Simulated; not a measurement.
# Si15AsC16: the cost of one run

All numbers below are computed with an electronic-structure code (DFT PBEsol, scalar-relativistic, plane waves, PAW).

4 further runs of the same task are left out: 4 set aside as unsound or not needed. Runs told in other sessions of the task aren't counted.

## 1. The starting structure

The cell holds 32 atoms (C16AsSi15): a = 7.546 Å, b = 7.546 Å, c = 7.546 Å, α = 109.47°, β = 109.47°, γ = 109.47°.

The coordinates of this cell stand in the input of its own run.

The host was relaxed before at PBEsol: a = 4.357 Å, b = 4.357 Å, c = 4.357 Å, α = 90.00°, β = 90.00°, γ = 90.00° (conventional cell), 10.337 Å³/atom.

Places, in fractions of the supercell: As in place of Si at (0.250, 0.750, 0.250). The start keeps the symmetry of the ideal site.

Earlier runs gave the host's free energy in this supercell, -13899.261 eV, the gap of its unit cell over the zone, 1.24 eV, and ε0 = 10.44.

## 2. Charge 0, atoms relaxed

input.yaml reads:

```yaml
crystal:
  lattice:
    - [-4.3567947592, -4.3567947592, 4.3567947592]
    - [4.3567947592, -4.3567947592, -4.3567947592]
    - [4.3567947592, 4.3567947592, 4.3567947592]
  atoms:
    - { symbol: As, position: [0.25, 0.75, 0.25], spin: 0.2 }
    - { symbol: Si, position: [0.0, 0.75, 0.5] }
    - { symbol: Si, position: [0.5, 0.5, 0.25] }
    - { symbol: Si, position: [0.25, 0.5, 0.5] }
    - { symbol: Si, position: [0.0, 0.5, 0.75] }
    - { symbol: Si, position: [0.75, 0.75, 0.75] }
    - { symbol: Si, position: [0.5, 0.75, 0.0] }
    - { symbol: Si, position: [0.0, 0.0, 0.25] }
    - { symbol: Si, position: [0.75, 0.25, 0.25] }
    - { symbol: Si, position: [0.5, 0.25, 0.5] }
    - { symbol: Si, position: [0.25, 0.25, 0.75] }
    - { symbol: Si, position: [0.0, 0.25, 0.0] }
    - { symbol: Si, position: [0.75, 0.5, 0.0] }
    - { symbol: Si, position: [0.75, 0.0, 0.5] }
    - { symbol: Si, position: [0.5, 0.0, 0.75] }
    - { symbol: Si, position: [0.25, 0.0, 0.0] }
    - { symbol: C, position: [0.25, 0.5, 0.25], spin: 0.2 }
    - { symbol: C, position: [0.0, 0.5, 0.5] }
    - { symbol: C, position: [0.5, 0.25, 0.25] }
    - { symbol: C, position: [0.25, 0.25, 0.5] }
    - { symbol: C, position: [0.0, 0.25, 0.75] }
    - { symbol: C, position: [0.75, 0.5, 0.75] }
    - { symbol: C, position: [0.5, 0.5, 0.0] }
    - { symbol: C, position: [1.0, 0.75, 0.25], spin: 0.2 }
    - { symbol: C, position: [0.75, 0.0, 0.25] }
    - { symbol: C, position: [0.5, 0.0, 0.5], spin: 0.2 }
    - { symbol: C, position: [0.25, 0.0, 0.75] }
    - { symbol: C, position: [0.0, 0.0, 0.0] }
    - { symbol: C, position: [0.75, 0.25, 0.0] }
    - { symbol: C, position: [0.75, 0.75, 0.5] }
    - { symbol: C, position: [0.5, 0.75, 0.75] }
    - { symbol: C, position: [0.25, 0.75, 0.0], spin: 0.2 }
  host:
    lattice:
      - [0.0, 2.1783973796, 2.1783973796]
      - [2.1783973796, 0.0, 2.1783973796]
      - [2.1783973796, 2.1783973796, 0.0]
    atoms:
      - { symbol: Si, position: [0.25, 0.25, 0.25] }
      - { symbol: C, position: [0.0, 0.0, 0.0] }
basis:
  ecutwfc: 420
  xc_grid: 2
kpoints:
  mp_grid: { grid: [2, 2, 2], shift: [0.5, 0.5, 0.5] }
hamiltonian:
  xc: pbesol
scf:
  occupations: { method: gaussian, width: 0.02 }
  lower_state_search: "off"
output:
  forces: true
  stress: false
  eigenvalues: true
  populations: true
  charged_corrections:
    defect_position: [0.25, 0.75, 0.25]
    epsilon: [[10.4361, 0.0, 0.0], [0.0, 10.4361, 0.0], [0.0, 0.0, 10.4361]]
magnetization:
  spin_polarized: true
relax:
  adjacent_minimum: "off"
  f_tol: 0.03
  max_steps: 40
```

Command:

```sh
> dft run input.yaml --threads 8 --pin off --max-ram 16384MiB --backend cpu --events-out ev --progress --plain --runs-dir out
```

Q: Estimate wall time and peak memory on 8 threads of Arm Neoverse N1, shared host.

About 22 s, with a peak of 1 GiB.
